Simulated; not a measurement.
# Sb: stress in a strained cell

Aim: deform Sb (equal xx and yy strain of +2 %) and compute stress, forces and field gradients with LAPW, PAW and all-electron datasets made for the crystal.

Method: DFT PBE, scalar-relativistic.

### Step 1. The structure to begin with

The structure is hexagonal, space group P6_3/mmc (No. 194). The conventional cell has a = 3.369 Å, b = 3.369 Å, c = 5.330 Å, α = 90.00°, β = 90.00°, γ = 120.00°. Sb (site symmetry -6m2) has 12 Sb at 3.30 to 3.37 Å as nearest neighbours.

As a file:

```xyz
2
Lattice="3.3690 0.0000 0.0000 -1.6845 2.9176 0.0000 0.0000 0.0000 5.3300" Properties=species:S:1:pos:R:3 pbc="T T T"
Sb    0.0000    1.9451    1.3325
Sb    1.6845    0.9725    3.9975
```

Atoms are numbered in the order of the input: Sb1, Sb2.

### Step 2. After the deformation

Space group P6_3/mmc before, P6_3/mmc after.

### Step 3. LAPW, all electrons

Contents of input.yaml:

```yaml
crystal:
  lattice:
    - [3.4363801831, 0.0, 0.0]
    - [-1.7181900916, 2.9759925356, 0.0]
    - [0.0, 0.0, 5.33]
  atoms:
    - { symbol: Sb, position: [0.3333333333, 0.6666666667, 0.25] }
    - { symbol: Sb, position: [0.6666666667, 0.3333333333, 0.75] }
kpoints:
  mp_grid: { grid: [12, 12, 7] }
  band_path:
    path:
      - [0.0, 0.0, 0.0]
      - [0.5, 0.0, 0.0]
      - [0.3333333333, 0.3333333333, 0.0]
      - [0.0, 0.0, 0.0]
      - [0.0, 0.0, 0.5]
      - [0.5, 0.0, 0.5]
      - [0.3333333333, 0.3333333333, 0.5]
      - [0.0, 0.0, 0.5]
      - [0.5, 0.0, 0.5]
    npoints: 5
scf:
  occupations: { method: fermi_dirac, width: 0.05 }
hamiltonian:
  xc: pbe
  pseudopotentials: { kind: all_electron, lapw: { basis_error: 0.0005 } }
output:
  forces: true
  stress: true
  eigenvalues: true
```

Launch:

```
dft run input.yaml --threads 1 --pin off --max-ram 3072MiB --backend cpu --events-out ev --progress --plain --runs-dir out
```

What it wrote:

```text
LAPW: plane waves up to 6.766 Å⁻¹, error target 5.0e-4 eV per atom; small_component_spin mean_spin; Sb in spheres of 1.661 Å, 23 of its electrons in bands, Dirac shells []
Engine: dft
Pseudopotentials: kind: all_electron
Pseudopotential: Sb, LAPW, valence charge 23, Koelling and Harmon's equation, gaussian nucleus
Functional definition: PBE
  parameter kappa = 0.804
  parameter beta = 0.06672455060314922
  exchange = pbe_x(kappa = kappa, mu = beta*pi^2/3)
  correlation = pbe_c(beta = beta)
Crystal: 2 atoms, lattice volume = 54.508 Å³
Basis set: ecut = 174.42118725110268 eV, 299 PW (Γ), exchange–correlation at level 2
Bands: 28, of which v1, the nominal top of the filled ones, is band 23 counted from 1 (22 counted from 0)
Symmetry: 24 space group operations
Space group: P63/mmc (ITA 194), of the structure as read, at distance tolerance 3.8e-5 Å
k-points: 76 of 1008
Non-local potential: Sb, projectors of the file, none
Initial density: superposition of atomic densities (chi_scale 0.1, normalization cell)
Initial wavefunctions: plane waves of lowest kinetic energy (no species holds an atomic orbital)
Functional: x = pbe(κ = 0.804, μ = 0.2195149727645171), c = pbe(β = 0.06672455060314922)
iter 1 solved again at ethr=1.50e-5 eV; its pass at ethr=1.00e-1 eV (dr2=6.90e-3 eV) is discarded
SCF iter   1: F=—  HF=-352735.842653 eV  |F-HF|=—  |Δ(HF+E_count)|=         —  Δρ=4.52e-3  dr2=6.96e-3  ethr=1.50e-5  ⟨swp⟩=3.7  Hψ=15130  notcnv=0
preconditioner: auto → Kerker (q_TF=auto, 2.652 Å⁻¹)  [metal: Δε(μ)=0.083 eV  Ē_g=9.325 eV  σ=0.050 eV  W_gap=0.34  n_scr=22 (ndim 8)  ℏωp=15.9 eV  f_vac=0.000  D(μ)=1.06/eV (n_scr^D=2)]
SCF iter   2: F=—  HF=-352735.829344 eV  |F-HF|=—  |Δ(HF+E_count)|=   1.33e-2  Δρ=2.69e-3  dr2=3.00e-3  ethr=1.50e-5  ⟨swp⟩=2.0  Hψ=6329  notcnv=0
SCF iter   3: F=—  HF=-352735.828655 eV  |F-HF|=—  |Δ(HF+E_count)|=   6.89e-4  Δρ=1.27e-3  dr2=9.04e-4  ethr=6.51e-6  ⟨swp⟩=2.0  Hψ=6329  notcnv=0
SCF iter   4: F=—  HF=-352735.828724 eV  |F-HF|=—  |Δ(HF+E_count)|=   6.84e-5  Δρ=6.61e-4  dr2=2.98e-4  ethr=1.97e-6  ⟨swp⟩=2.0  Hψ=6330  notcnv=0
iter 5 solved again at ethr=2.46e-8 eV; its pass at ethr=6.47e-7 eV (dr2=1.13e-5 eV) is discarded
SCF iter   5: F=—  HF=-352735.828830 eV  |F-HF|=—  |Δ(HF+E_count)|=   1.06e-4  Δρ=1.29e-4  dr2=1.13e-5  ethr=2.46e-8  ⟨swp⟩=2.0  Hψ=10701  notcnv=0
SCF iter   6: F=—  HF=-352735.828831 eV  |F-HF|=—  |Δ(HF+E_count)|=   1.21e-6  Δρ=3.86e-5  dr2=6.60e-7  ethr=2.45e-8  ⟨swp⟩=2.0  Hψ=6326  notcnv=0
SCF iter   7: F=-352735.828831 eV  HF=-352735.828831 eV  |F-HF|=1.65e-8  |Δ(HF+E_count)|=   3.63e-7  Δρ=8.60e-6  dr2=4.76e-8  ethr=1.43e-9  ⟨swp⟩=2.9  Hψ=6527  notcnv=0
SCF 1 converged in 7 iterations: F = -352735.828831 eV  dr2 = 4.76e-8
NSCF: frozen V_eff on 41 k-points
SCF converged after 7 iterations
Free energy (F): -352735.828831 eV
Harris-Foulkes:  -352735.828831 eV  (|F-HF|=1.65e-8)
Internal energy: -352735.819673 eV  (E = F + TS)
E sigma→0 (E₀):  -352735.824252 eV
Entropy (-TS):   -0.009158 eV (-4.579 meV/atom)
Fermi energy:    14.410005 eV
--- Per-component energies (eV) ---
  E_band       = -1724.319814
  E_kinetic    = 371742.090653
  E_xc         = -9287.107470
  E_electrostatic = -715190.802855  (all electrons and nuclei)
  E_smearing   = -0.009158  (= −TS)
  E_closure    = 0.000000  (closes the sum)
  E_atoms      = -352728.128962  (free atoms, spherical and without spin; not in F)
  Σ components = -352735.828831   (vs F -352735.828831, Δ=0.00e0)
  Basis errors (estimates in eV, not in F): energy 1.1e-4 per atom: plane waves 1.1e-4 (5.6e-5 summed), levels above the bands 2.9e-64, relativity 4.5e-9, radial functions 2.3e-6, core shells 3.9e-11; eigenvalues (radial functions only) 2.4e-6; not estimated: angular momenta, meshes, grids; target (lapw.basis_error) 5.0e-4; muffin-tin radii Sb 1.661 Å
--- Forces (eV/Å), atoms counted from 1 ---
  atom   1  Sb     0.00000000    -0.00000000     0.00000000
  atom   2  Sb     0.00000000     0.00000000     0.00000000
  max |Σ_I F_I| component: 0.00e0 eV/Å
--- Stress (GPa, compression-positive) ---
        0.427896       0.000000       0.000000
        0.000000       0.427896       0.000000
        0.000000       0.000000       0.183838
  P = ⅓ Tr σ = 0.3465 GPa (3.465 kbar)
--- Band table (eV; the first three rows and the last of 76) ---
  k-point 0: bands = ["-130.1230", "-130.1229", "-83.0975", "-83.0958", "-83.0889", "-83.0889", "-83.0886", "-83.0886", "-14.9184", "-14.9169", "-14.9113", "-14.9113", "-14.9057", "-14.9057", "-14.9011", "-14.9011", "-14.8508", "-14.8508", "1.5634", "5.7526", "8.7595", "17.3588", "17.3588", "19.1549", "19.1549", "20.3748", "21.5100", "23.1268"]
  k-point 1: bands = ["-130.1230", "-130.1229", "-83.0974", "-83.0959", "-83.0889", "-83.0889", "-83.0886", "-83.0886", "-14.9183", "-14.9169", "-14.9162", "-14.9162", "-14.9031", "-14.9031", "-14.8975", "-14.8975", "-14.8521", "-14.8521", "1.6719", "5.1841", "9.5416", "17.4424", "17.4424", "19.0742", "19.0742", "19.4477", "21.5977", "23.2562"]
  k-point 2: bands = ["-130.1230", "-130.1230", "-83.0972", "-83.0961", "-83.0889", "-83.0889", "-83.0886", "-83.0886", "-14.9192", "-14.9192", "-14.9178", "-14.9169", "-14.9080", "-14.9080", "-14.8856", "-14.8856", "-14.8562", "-14.8562", "1.9969", "4.1959", "11.1655", "17.4745", "17.6823", "17.6823", "18.8314", "18.8314", "21.8632", "23.5479"]
  k-point 75: bands = ["-130.1230", "-130.1230", "-83.0966", "-83.0966", "-83.0893", "-83.0892", "-83.0892", "-83.0892", "-14.9301", "-14.9301", "-14.9098", "-14.8870", "-14.8749", "-14.8749", "-14.8749", "-14.8715", "-14.8507", "-14.8507", "6.3857", "6.3857", "10.1400", "10.1400", "10.9245", "11.6498", "17.5771", "17.5771", "21.9330", "22.7441"]
```

Run time: 10 s. Hardware: 1 thread of Intel Xeon 6975P-C (Granite Rapids), shared host; peak memory 0.41 GiB.

Result: pressure 0.35 GPa; no gap.

### Step 4. PAW with frozen cores

Contents of input.yaml:

```yaml
crystal:
  lattice:
    - [3.4363801831, 0.0, 0.0]
    - [-1.7181900916, 2.9759925356, 0.0]
    - [0.0, 0.0, 5.33]
  atoms:
    - { symbol: Sb, position: [0.3333333333, 0.6666666667, 0.25] }
    - { symbol: Sb, position: [0.6666666667, 0.3333333333, 0.75] }
kpoints:
  mp_grid: { grid: [12, 12, 7] }
scf:
  occupations: { method: fermi_dirac, width: 0.05 }
hamiltonian:
  xc: pbe
  pseudopotentials: { kind: paw }
output:
  forces: true
  stress: true
  eigenvalues: true
  efg: { contact_densities: true }
  write_density: true
  write_potential: true
  elf: true
  volumetric_format: npy
```

Launch:

```
dft run input.yaml --threads 1 --pin off --max-ram 3072MiB --backend cpu --events-out ev --progress --plain --runs-dir out
```

What it wrote:

```text
Sb: output.efg is read without spin–orbit coupling, which moves field gradients at and beside such atoms by some per cent and up to a factor of two; PAW files take it under magnetization.noncollinear and magnetization.spin_orbit
[... 1 set-up line as earlier in the session ...]
Pseudopotentials: kind: paw
Pseudopotential: Sb, paw, valence charge 15, recommended cutoff 420 eV (normal)
[... 5 set-up lines as earlier in the session ...]
Crystal: 2 atoms, lattice volume = 54.508 Å³
Basis set: ecut = 420 eV, 1085 PW (Γ), exchange–correlation on 48×48×72 points (8 copies of the dense FFT grid, shifted against one another)
Bands: 19, of which v1, the nominal top of the filled ones, is band 15 counted from 1 (14 counted from 0)
[... 2 set-up lines as earlier in the session ...]
k-points: 76 of 1008
Non-local potential: Sb, projectors of the file, l = 0: 2, l = 1: 2, l = 2: 2, l = 3: 2
PAW form: soft (Blöchl's): semilocal exchange-correlation on the pseudo side does not see the compensation charge
PAW one-centre angular grid: Sb, 590 points (default); XC on 64 Gauss nodes
Initial density: superposition of atomic densities (neutral atoms: chi_scale 0, normalization atom), corrected by the library's trained network
Initial wavefunctions: pseudopotential atomic-orbital guess
[... 1 set-up line as earlier in the session ...]
SCF iter   1: F=—  HF=-12968.424692 eV  |F-HF|=—  |Δ(HF+E_count)|=         —  Δρ=1.43e-3  dr2=7.36e-4  ethr=1.77e-3  ⟨swp⟩=5.9  Hψ=7113  notcnv=0
preconditioner: auto → Kerker (q_TF=auto, 2.470 Å⁻¹)  [metal: Δε(μ)=0.089 eV  Ē_g=8.438 eV  σ=0.050 eV  W_gap=0.38  n_scr=22 (ndim 8)  ℏωp=15.9 eV  f_vac=0.000  D(μ)=1.06/eV (n_scr^D=2)]
SCF iter   2: F=—  HF=-12968.423390 eV  |F-HF|=—  |Δ(HF+E_count)|=   1.30e-3  Δρ=8.96e-4  dr2=3.17e-4  ethr=2.45e-6  ⟨swp⟩=2.1  Hψ=3169  notcnv=0
SCF iter   3: F=—  HF=-12968.423513 eV  |F-HF|=—  |Δ(HF+E_count)|=   1.23e-4  Δρ=4.63e-4  dr2=9.47e-5  ethr=1.06e-6  ⟨swp⟩=2.0  Hψ=1986  notcnv=0
SCF iter   4: F=—  HF=-12968.423554 eV  |F-HF|=—  |Δ(HF+E_count)|=   4.07e-5  Δρ=1.32e-4  dr2=5.13e-6  ethr=3.16e-7  ⟨swp⟩=2.1  Hψ=1851  notcnv=0
SCF iter   5: F=—  HF=-12968.423552 eV  |F-HF|=—  |Δ(HF+E_count)|=   1.70e-6  Δρ=3.32e-5  dr2=4.04e-7  ethr=1.71e-8  ⟨swp⟩=2.0  Hψ=2559  notcnv=0
SCF iter   6: F=-12968.423552 eV  HF=-12968.423552 eV  |F-HF|=3.36e-9  |Δ(HF+E_count)|=   8.48e-8  Δρ=3.72e-6  dr2=1.14e-8  ethr=3.33e-10  ⟨swp⟩=10.1  Hψ=10535  notcnv=0
SCF 1 converged in 6 iterations: F = -12968.423552 eV  dr2 = 1.14e-8
SCF converged after 6 iterations
Free energy (F): -12968.423552 eV
Harris-Foulkes:  -12968.423552 eV  (|F-HF|=3.36e-9)
Internal energy: -12968.414403 eV  (E = F + TS)
E sigma→0 (E₀):  -12968.418977 eV
Entropy (-TS):   -0.009149 eV (-4.574 meV/atom)
Fermi energy:    11.492087 eV
--- Per-component energies (eV) ---
  E_band       = -294.181463
  E_kinetic    = 412.781408
  E_local      = -2888.157302  (includes V_loc(G=0)·N_el)
  E_nonlocal   = 722.751947
  E_hartree    = 1318.112384
  E_xc         = -276.950651
  E_vxc        = -192.523710  (∫ρ·V_xc dr)
  E_paw        = -9148.686996  (= ΣΔE_a)
  E_vpaw       = -985.252918  (= ΣTr[D̂ρ^β])
  E_aug_tail   = -0.000003  (compensation charges beyond the density's cutoff)
  E_ewald      = -3108.265189
  E_smearing   = -0.009149  (= −TS)
  E_closure    = 0.000000  (closes the sum)
  Σ components = -12968.423552   (vs F -12968.423552, Δ=0.00e0)
--- Forces (eV/Å), atoms counted from 1 ---
  atom   1  Sb     0.00000000    -0.00000000     0.00000000
  atom   2  Sb    -0.00000000     0.00000000     0.00000000
  max |Σ_I F_I| component: 4.63e-18 eV/Å
--- Stress (GPa, compression-positive) ---
        0.421500      -0.000000       0.000000
       -0.000000       0.421500       0.000000
        0.000000       0.000000       0.181446
  P = ⅓ Tr σ = 0.3415 GPa (3.415 kbar)
--- PAW observables at the nuclei: V_zz in 10²¹ V/m², potentials from the cell's mean, atoms counted from 1 ---
  atom   1  Sb V_zz =    +2.200806   η = 0.0000   by run symmetry: allowed
            electrostatic potential = -8411.432408 V   contact ρ = 1350149.887496 e/Å³
  atom   2  Sb V_zz =    +2.200806   η = 0.0000   by run symmetry: allowed
            electrostatic potential = -8411.432408 V   contact ρ = 1350149.887496 e/Å³
--- Band table (eV; the first three rows and the last of 76) ---
  k-point 0: bands = ["-17.8325", "-17.8309", "-17.8252", "-17.8252", "-17.8188", "-17.8188", "-17.8142", "-17.8142", "-17.7647", "-17.7647", "-1.3563", "2.8341", "5.8425", "14.4420", "14.4420", "16.2384", "16.2384", "17.4591", "18.5823"]
  k-point 1: bands = ["-17.8323", "-17.8309", "-17.8298", "-17.8298", "-17.8162", "-17.8162", "-17.8109", "-17.8109", "-17.7659", "-17.7659", "-1.2476", "2.2658", "6.6241", "14.5256", "14.5256", "16.1578", "16.1578", "16.5300", "18.6703"]
  k-point 2: bands = ["-17.8326", "-17.8326", "-17.8319", "-17.8309", "-17.8212", "-17.8212", "-17.7991", "-17.7991", "-17.7699", "-17.7699", "-0.9224", "1.2776", "8.2472", "14.5553", "14.7656", "14.7656", "15.9151", "15.9151", "18.9362"]
  k-point 75: bands = ["-17.8441", "-17.8441", "-17.8236", "-17.8008", "-17.7880", "-17.7880", "-17.7880", "-17.7846", "-17.7646", "-17.7646", "3.4670", "3.4670", "7.2228", "7.2228", "8.0072", "8.7324", "14.6600", "14.6600", "19.0126"]
```

Wall time 3 s (1 thread of Intel Xeon 6975P-C (Granite Rapids), shared host); peak memory 0.45 GiB.

Read from it: pressure 0.34 GPa; no gap; Vzz Sb1 2.20 (η = 0.00) (10²¹ V/m²).

Density in a lattice plane of the grid's cell (edges 3.44 and 5.33 Å, at 0.333 of the third edge), which holds Sb.

Ten even steps from ' ' (0.10 e/Å³) to '@' (20.46 e/Å³):
```
                                
                                
                  ....::..      
                ..--****==..    
                ..++@@@@**::    
                ..--****==..    
                  ..::::..      
                                
                                
                                
                                
                                
                                
                                
                                
                                
                                
                                
                                
                                
```
Columns run along the first of these edges and rows up along the second, over one cell in 16 and 20 even steps from the bottom left corner. Atoms in the plane (fractional): Sb at (0.67, 0.75).

ELF in the same plane.

Ten even steps from ' ' (0.00) to '@' (0.45):
```
##++====++**%%@@@@@@%%%%%%@@@@%%
@@**++==**%%@@@@%%########%%%%@@
@@%%**++##@@@@%%##==::::--**%%%%
@@@@##**%%@@%%##==        ::**%%
@@@@####%%@@%%##::        ..++%%
@@@@##**%%@@%%##--        ::**%%
@@%%**++##@@@@%%**==::::--**##%%
@@**++==**%%@@@@%%########%%%%@@
##++====++**%%@@@@%%%%%%%%@@@@@@
**++++++++****##%%%%@@@@@@%%##**
####%%%%%%##********************
@@@@@@@@@@@@%%**++========++**%%
@@@@@@@@@@@@@@%%**==----==++##@@
@@@@%%%%%%@@@@@@##==----==**%%@@
@@%%%%%%%%@@@@@@##++----==**%%@@
@@@@%%%%%%@@@@@@**==----==**%%@@
@@@@@@@@@@@@@@%%**==----==++##@@
@@@@@@@@@@@@%%**++========++**%%
####%%%%%%##********************
++++++++++++**##%%@@@@@@@@%%##**
```
Columns run along the first of these edges and rows up along the second, over one cell in 16 and 20 even steps from the bottom left corner. Atoms in the plane (fractional): Sb at (0.67, 0.75).

Both are smooth fields of the valence electrons: close to the nuclei they are not physical.

Maxima of ELF outside the ion cores: 0.47 beside Sb, off the lines to its neighbours, 1.3 Å from Sb.

[end of part 1 of 2]
